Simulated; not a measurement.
# CrCuO4 (Cmcm): magnetic orders compared, part 3 of 3

Aim: compare the state of CrCuO4 (Cmcm) with parallel moments with one other state at the same geometry.

DFT PBE+U (U_eff = 4 eV on Cu 3d), scalar-relativistic, plane waves, PAW. The runs add the D3(BJ) dispersion term to the functional named.

### Step 5. Seeking zero pressure in the chosen order

The input, input.yaml:

```yaml
crystal:
  lattice:
    - [2.7245738818, -4.4721950425, 0.0]
    - [2.7245738818, 4.4721950425, 0.0]
    - [0.0, 0.0, 5.9228924135]
  atoms:
    - { symbol: Cr, position: [0.6309538352, 0.3690461648, 0.25] }
    - { symbol: Cr, position: [0.3690461648, 0.6309538352, 0.75] }
    - { symbol: Cu, position: [0.0, 0.0, 0.5], spin: 0.71 }
    - { symbol: Cu, position: [0.0, 0.0, 0.0], spin: -0.71 }
    - { symbol: O, position: [0.740605074, 0.78045689, 0.75] }
    - { symbol: O, position: [0.259394926, 0.21954311, 0.25] }
    - { symbol: O, position: [0.78045689, 0.740605074, 0.25] }
    - { symbol: O, position: [0.21954311, 0.259394926, 0.75] }
    - { symbol: O, position: [0.2662102083, 0.7337897917, 0.970206729] }
    - { symbol: O, position: [0.7337897917, 0.2662102083, 0.470206729] }
    - { symbol: O, position: [0.2662102083, 0.7337897917, 0.529793271] }
    - { symbol: O, position: [0.7337897917, 0.2662102083, 0.029793271] }
basis:
  ecutwfc: 420
  ecutrho_ratio: 4
kpoints:
  mp_grid: { grid: [4, 4, 4] }
hamiltonian:
  xc: pbe
  hubbard: { sites: [{ species: Cu, l: d, u_eff: 4.0 }] }
  dispersion: d3bj
scf:
  occupations: { method: gaussian, width: 0.05 }
  lower_state_search: "off"
output:
  forces: true
  stress: true
  eigenvalues: true
  populations: true
magnetization:
  spin_polarized: true
relax:
  f_tol: 0.01
  max_steps: 30
  cell: { stress_tol: 0.05 }
checkpoint:
  read: start.run
  write: ck
  compress: false
  write_wavefunctions: false
  write_every: 100000
```

start.run is the folder with the converged state of an earlier run on this cell.

On the command line:

```bash
$ dft run input.yaml --threads 8 --pin off --max-ram 22528MiB --backend cpu --events-out ev --progress --plain --runs-dir out
```

Log:

```text
Warning: checkpoint.read: spin seed differs: saved f7b890b0041f…, current 81a4cdb72299…; the loaded state replaces the seed-built initial guess (but the starting_ns of a DFT+U solve that opens without the state's occupation matrices), so the run may converge into the producing seed's basin, or, where the symmetry group that follows from this deck's starting moments and starting_ns does not hold the saved magnetisation, lose that magnetisation at its first build. Where atoms have moved since the state was saved, this difference can also decide whether moments are moved with them. A self-consistent run of this deck without the state starts from its starting moments and, under a DFT+U term, its starting_ns
Warning: RAYON_NUM_THREADS=8 ignored (pool sized by the plan → 8); use --threads N
Cr: projections on atomic orbitals take those of the free atom [Ne] 3s2 3p6 3d5 4s1, of charge +0.00 (hamiltonian.pseudopotentials.projection_atoms); the dataset's partial waves leave at most 7.0e-7 of an orbital's norm unspanned inside its sphere
Cu: projections on atomic orbitals take those of the free atom [Ne] 3s2 3p6 3d10 4s1, of charge +0.00 (hamiltonian.pseudopotentials.projection_atoms); the dataset's partial waves leave at most 2.0e-6 of an orbital's norm unspanned inside its sphere
O: projections on atomic orbitals take those of the free atom [He] 2s2 2p4, of charge +0.00 (hamiltonian.pseudopotentials.projection_atoms); the dataset's partial waves leave at most 1.9e-8 of an orbital's norm unspanned inside its sphere
Engine: dft, x86_64-unknown-linux-gnu
Pseudopotentials: kind: paw
Pseudopotential: Cr, paw, valence charge 14, recommended cutoff 420 eV (normal), Cr.paw
Pseudopotential: Cu, paw, valence charge 19, recommended cutoff 420 eV (normal), Cu.paw
Pseudopotential: O, paw, valence charge 6, recommended cutoff 420 eV (normal), O.paw
Functional definition: PBE
  parameter kappa = 0.804
  parameter beta = 0.06672455060314922
  exchange = pbe_x(kappa = kappa, mu = beta*pi^2/3)
  correlation = pbe_c(beta = beta)
Crystal: 12 atoms, lattice volume = 144.339 Å³
Basis set: ecut = 420 eV, 2813 PW (Γ), exchange–correlation on 72×72×80 points (8 copies of the dense FFT grid, shifted against one another)
Bands: 70, of which v1, the nominal top of the filled ones, is band 57 counted from 1 (56 counted from 0)
Symmetry: 4 space group operations
Space group: C2/m (ITA 12), of the structure as read, at distance tolerance 5.2e-5 Å
Magnetic group: BNS 63.463 (UNI 561), of the structure as read, at distance tolerance 5.2e-5 Å
k-points: 24 of 64
Non-local potential: Cr, projectors of the file, l = 0: 3, l = 1: 2, l = 2: 3, l = 3: 1
Non-local potential: Cu, projectors of the file, l = 0: 3, l = 1: 2, l = 2: 3, l = 3: 1
Non-local potential: O, projectors of the file, l = 0: 2, l = 1: 2, l = 2: 1
PAW form: soft (Blöchl's): semilocal exchange-correlation on the pseudo side does not see the compensation charge
PAW one-centre angular grid: Cr, 590 points (default); XC on 64 Gauss nodes
PAW one-centre angular grid: Cu, 590 points (default); XC on 64 Gauss nodes
PAW one-centre angular grid: O, 110 points (default); XC on 64 Gauss nodes
Initial density: read from a saved state, or passed on in memory by an earlier SCF of this step, an earlier step, the calling program or the single point that the run made first
Starting moments: Σ|m| = 1.42 μB on 2 of 12 sites; this step starts from the density that it was given
Initial wavefunctions: pseudopotential atomic-orbital guess
Functional: x = pbe(κ = 0.804, μ = 0.2195149727645171), c = pbe(β = 0.06672455060314922)
iter 1 solved again at ethr=2.04e-7 eV; its pass at ethr=3.10e-3 eV (dr2=2.33e-4 eV) is discarded
SCF iter   1: F=—  HF=-24542.292113 eV  |F-HF|=—  |Δ(HF+E_count)|=         —  Δρ=2.48e-6 (↑2.45e-6 ↓2.48e-6)  dr2=1.23e-8  dr2_m=1.99e-9  M=0.000 μB ∫|m|=1.874 μB  β_m=0.30  ethr=2.04e-7  ⟨swp⟩=3.0  Hψ=20726  notcnv=0
eigensolver tolerance schedule: the retry pair's looser diagonalisation over-reported the residual by 19000.19 of it (diagonalisation noise at an unbounded share of the residual, at the tolerance the schedule requests for it); recorded, not acted on — ethr = c·dr2/N_el stays at c = 1.0e-1
preconditioner: auto → Resta (q_TF=auto, 2.623 Å⁻¹)  ε∞=9.1  [insulator: Δε(μ)=1.167 eV  Ē_g=9.823 eV  σ=0.050 eV  W_gap=1.00  n_scr=44 (ndim 8)  ℏωp=28.0 eV  f_vac=0.116  D(μ)=0.00/eV (n_scr^D=0)  ε∞_Penn≈9.1]
spin=Collinear: Resta preconditioning applied to the charge; magnetization (m = ρ↑ − ρ↓) channel mixes plain (no charge-response kernel on spin).
SCF iter   2: F=—  HF=-24542.292100 eV  |F-HF|=—  |Δ(HF+E_count)|=   1.37e-5  Δρ=1.66e-6 (↑1.66e-6 ↓1.66e-6)  dr2=3.58e-9  dr2_m=1.66e-9  M=0.000 μB ∫|m|=1.874 μB  β_m=0.37  ethr=1.08e-11  ⟨swp⟩=6.8  Hψ=11876  notcnv=0
SCF iter   3: F=-24542.292100 eV  HF=-24542.292100 eV  |F-HF|=2.54e-9  |Δ(HF+E_count)|=   3.66e-9  Δρ=1.22e-6 (↑1.22e-6 ↓1.22e-6)  dr2=2.41e-9  dr2_m=9.24e-10  M=0.000 μB ∫|m|=1.874 μB  ethr=3.14e-12  ⟨swp⟩=1.0  Hψ=6912  notcnv=0
SCF 1 converged in 3 iterations: F = -24542.292100 eV  dr2 = 2.41e-9
relax step   1: F+E_penalty+E_count = -24542.29209951 eV  Δ(F+E_penalty+E_count) = +0.000e0 eV  max|allowed force component| = 7.631e-2 eV/Å  Δτ_max = 0.0000 Å  P = +0.069 GPa  Ω = 144.339 Å³  (3 SCF iters, dr2 threshold 1.00e-7 eV, accepted)
[... 15 lines left out ...]
relax step   2: F+E_penalty+E_count = -24542.29208551 eV  Δ(F+E_penalty+E_count) = +1.400e-5 eV  max|allowed force component| = 3.386e-2 eV/Å  Δτ_max = 0.0056 Å  P = +0.005 GPa  Ω = 144.604 Å³  energy of the carried Pulay correction = -1.180e-3 eV  (7 SCF iters, dr2 threshold 3.64e-7 eV, accepted)
[... 12 lines left out ...]
relax step   3: F+E_penalty+E_count = -24542.29189394 eV  Δ(F+E_penalty+E_count) = +1.916e-4 eV  max|allowed force component| = 9.349e-3 eV/Å  Δτ_max = 0.0022 Å  P = -0.015 GPa  Ω = 144.689 Å³  energy of the carried Pulay correction = -1.557e-3 eV  (7 SCF iters, dr2 threshold 7.17e-8 eV, accepted)
[... 13 lines left out ...]
relax step   4: F+E_penalty+E_count = -24542.29350284 eV  Δ(F+E_penalty+E_count) = -1.609e-3 eV  max|allowed force component| = 9.275e-3 eV/Å  Δτ_max = 0.0000 Å  P = +0.003 GPa  Ω = 144.689 Å³  stress off target by 1.01e-2 GPa  SCF on the basis re-selected at this cell (its energy is not comparable with the rows above)  (8 SCF iters)
basis re-selected at this cell: Δ(F+E_penalty+E_count) = -1.609e-3 eV, ΔP = +0.018 GPa vs the last step (what re-selecting the basis moved, of the pressure what is left beyond the Pulay correction that the steps carried, after the strain that the cell walked since its last selection, with what the two solves' SCF thresholds leave and, on support functions, any second-order correction that the steps lacked; it is no measure of the basis error at this ecutwfc). This SCF's stress stands 1.01e-2 GPa from its target on what of the cell is left free (relax.cell.stress_tol is 5.00e-2 GPa) and its largest allowed force component is 9.27e-3 eV/Å (relax.f_tol is 1.00e-2 eV/Å): within both
SCF converged after 8 iterations
Magnetization: 0.0000 μB (57.0000 up, 57.0000 down)
Absolute magnetization: 1.8665 μB (∫|ρ↑−ρ↓|, with the PAW one-centre terms)
Spin contamination: 0.9716 ħ² per cell (⟨S²⟩ above its minimum at these occupations)
Per-site moments (μB) at R_I (Å): [(1.6434208593303487e-10, 0.6582476199977222), (1.6434197654348437e-10, 0.6582476199977221), (0.6475323490636222, 0.8172149164851034), (-0.6475323468971451, 0.8172149156956052), (-2.997209543284895e-10, 0.7151336794409245), (-2.997209280382081e-10, 0.7151336794409251), (-2.9972100001503627e-10, 0.7151336794409245), (-2.997210093041339e-10, 0.7151336794409253), (-0.03299602330942276, 0.6582476201436563), (0.03299602196461208, 0.6582476199977222), (0.032996021964612154, 0.6582476199977221), (-0.032996023309422785, 0.6582476201436562)]
Free energy (F): -24542.293503 eV
Harris-Foulkes:  -24542.293503 eV  (|F-HF|=2.18e-11)
Internal energy: -24542.293503 eV  (E = F + TS)
E sigma→0 (E₀):  -24542.293503 eV
Fermi energy:    6.273832 eV
--- Per-component energies (eV) ---
  E_band       = -1909.580981
  E_kinetic    = 2658.772409
  E_local      = -18386.185170  (includes V_loc(G=0)·N_el)
  E_nonlocal   = 1316.047987
  E_hartree    = 7754.486095
  E_xc         = -1037.896225
  E_vxc        = -1325.710197  (∫ρ·V_xc dr)
  E_hubbard    = 1.276908  (on-site DFT+U / exact-exchange correction)
  E_vhub       = -34.603815  (the Hubbard potential's part of the band-sum identity)
  E_paw        = -6967.861052  (= ΣΔE_a)
  E_vpaw       = -1646.894643  (= ΣTr[D̂ρ^β])
  E_aug_tail   = 0.020645  (compensation charges beyond the density's cutoff)
  E_ewald      = -9878.666337
  E_disp       = -2.288761  (pairwise vdW)
  E_smearing   = -0.000000  (= −TS)
  E_closure    = -0.000000  (closes the sum)
  Σ components = -24542.293503   (vs F -24542.293503, Δ=0.00e0)
--- Forces (eV/Å), atoms counted from 1 ---
  atom   1  Cr     0.00000000    -0.00927480     0.00000003
  atom   2  Cr     0.00000000     0.00927480    -0.00000003
  atom   3  Cu     0.00000000     0.00000000     0.00000000
  atom   4  Cu     0.00000000     0.00000000     0.00000000
  atom   5  O      0.00870498     0.00041155    -0.00000002
  atom   6  O     -0.00870498    -0.00041155     0.00000002
  atom   7  O      0.00870498    -0.00041155     0.00000002
  atom   8  O     -0.00870498     0.00041155    -0.00000002
  atom   9  O      0.00000000    -0.00794098     0.00041423
  atom  10  O      0.00000000     0.00794094     0.00041423
  atom  11  O      0.00000000    -0.00794094    -0.00041423
  atom  12  O      0.00000000     0.00794098    -0.00041423
  max |Σ_I F_I| component: 5.42e-20 eV/Å
--- Stress (GPa, compression-positive) ---
        0.005386       0.000000       0.000000
        0.000000       0.010109       0.000000
        0.000000       0.000000      -0.007058
  P = ⅓ Tr σ = 0.0028 GPa (0.028 kbar)
--- Band table (eV; the first three rows and the last of 48) ---
  k-point 0 ↑: bands = ["-106.2745", "-105.4044", "-66.6174", "-66.6171", "-64.0819", "-64.0685", "-62.9741", "-62.9610", "-62.7189", "-62.4111", "-38.1535", "-38.1502", "-38.0416", "-38.0397", "-37.9198", "-37.9197", "-12.2647", "-11.5692", "-11.2382", "-11.1701", "-11.1215", "-11.0123", "-10.8957", "-10.6190", "-0.3393", "-0.1050", "0.1354", "0.9159", "1.0109", "1.2378", "1.2858", "1.3309", "1.3332", "1.5379", "1.7694", "2.0059", "2.0363", "2.0662", "2.3471", "2.4923", "2.5982", "2.7028", "2.7193", "3.1230", "3.3790", "3.4324", "3.5398", "3.6518", "3.8593", "4.1638", "4.2260", "4.2638", "4.2906", "4.7378", "4.9891", "4.9997", "5.4922", "6.9251", "7.5993", "8.2960", "8.5494", "8.6597", "9.6495", "9.8962", "9.9219", "9.9298", "10.0616", "10.4500", "11.4192", "15.5483"]
[... 3 lines left out ...]
Occupation matrices written to <dir>
--- Relaxed structure (3 steps of the walk, 3 accepted, 1 SCFs on fresh bases) ---
  F+E_penalty+E_count = -24542.29350284 eV   max|allowed force component| = 9.275e-3 eV/Å   (the final SCF, on the basis selected at the relaxed cell)
  cell:  # Å, volume = 144.6886 Å³
    - [2.7204424310441864, -4.474829234154798, 1.0348958443246384e-8]
    - [2.7204424310441864, 4.474829234154798, -1.0348958443246384e-8]
    - [0.0, -1.3705969187083094e-8, 5.94276221292459]
  atoms:
    - { symbol: Cr, position: [0.6312128899688254, 0.36878711003117476, 0.24999999961677846] }
    - { symbol: Cr, position: [0.36878711003117476, 0.6312128899688255, 0.7500000003832215] }
    - { symbol: Cu, position: [-1.0339757656912846e-25, 1.0339757656912846e-25, 0.5] }
    - { symbol: Cu, position: [0.0, 0.0, 0.0] }
    - { symbol: O, position: [0.7409705459282852, 0.7820419137058114, 0.7500000003575793] }
    - { symbol: O, position: [0.2590294540717148, 0.21795808629418856, 0.24999999964242042] }
    - { symbol: O, position: [0.7820419137058114, 0.7409705459282852, 0.24999999964242042] }
    - { symbol: O, position: [0.21795808629418856, 0.2590294540717148, 0.7500000003575793] }
    - { symbol: O, position: [0.26614304860505245, 0.7338569513949476, 0.9695638449285516] }
    - { symbol: O, position: [0.7338569494058169, 0.2661430505941831, 0.46956384477026786] }
    - { symbol: O, position: [0.2661430505941831, 0.7338569494058169, 0.5304361552297321] }
    - { symbol: O, position: [0.7338569513949476, 0.26614304860505245, 0.03043615507144841] }
--- Löwdin populations: 12 sites ---
  site symbol       q [e]    m [muB]
     0     Cr     12.6867     0.0000
     1     Cr     12.6867     0.0000
     2     Cu     17.7738     0.6014
     3     Cu     17.7738    -0.6014
     4      O      6.7057    -0.0000
     5      O      6.7057    -0.0000
     6      O      6.7057    -0.0000
     7      O      6.7057    -0.0000
     8      O      6.4282    -0.0480
     9      O      6.4282     0.0480
    10      O      6.4282     0.0480
    11      O      6.4282    -0.0480
  spilling = 0.004766 (of n_electrons = 114.000000)
```

Wall time 29 s (8 threads of Intel Xeon at 2.70GHz, shared host); peak memory 1.1 GiB.

How the relaxation went:

| step | energy from step 1 (meV/atom) | largest force component (eV/Å) | pressure (GPa) | volume (Å³/atom) |
| --- | --- | --- | --- | --- |
| 1 | 0.0 | 0.076 | 0.07 | 12.028 |
| 2 | 0.0 | 0.034 | 0.01 | 12.050 |
| 3 | 0.0 | 0.009 | -0.02 | 12.057 |
| 4 | -0.1 | 0.009 | 0.00 | 12.057 |

Step 1 is the start. Step 4 repeats the geometry before it on a plane-wave basis chosen anew for the final cell, which shifts the energy by -0.1 meV/atom. The run keeps the 4 symmetry operations that it found, so it can't reach a distortion that breaks them.

Result: volume 12.057 Å³/atom, pressure 0.00 GPa, mesh gap 1.17 eV, moments in the atoms' spheres Cu 0.65, -0.65 μB.

### Step 6. Results

What follows sums up all 3 parts.

| quantity | value |
| --- | --- |
| orders tried | 2 |
| lowest | antiferromagnetic, in the cell as typed |
| largest moment there | 0.65 μB |
| next above it | ferromagnetic, 1.3 meV/atom |
| volume in the chosen order | 12.06 Å³/atom at 0.00 GPa |

Of the orders that kept their pattern, the lowest is: antiferromagnetic, in the cell as typed. The next lies 1.3 meV/atom higher, too close to settle here. Only these orders were tried, at zero temperature; the one found in experiment may not be among them. With a Hubbard U or exact exchange the result depends on the state in which the open shell ends, and a lower one can't be excluded.
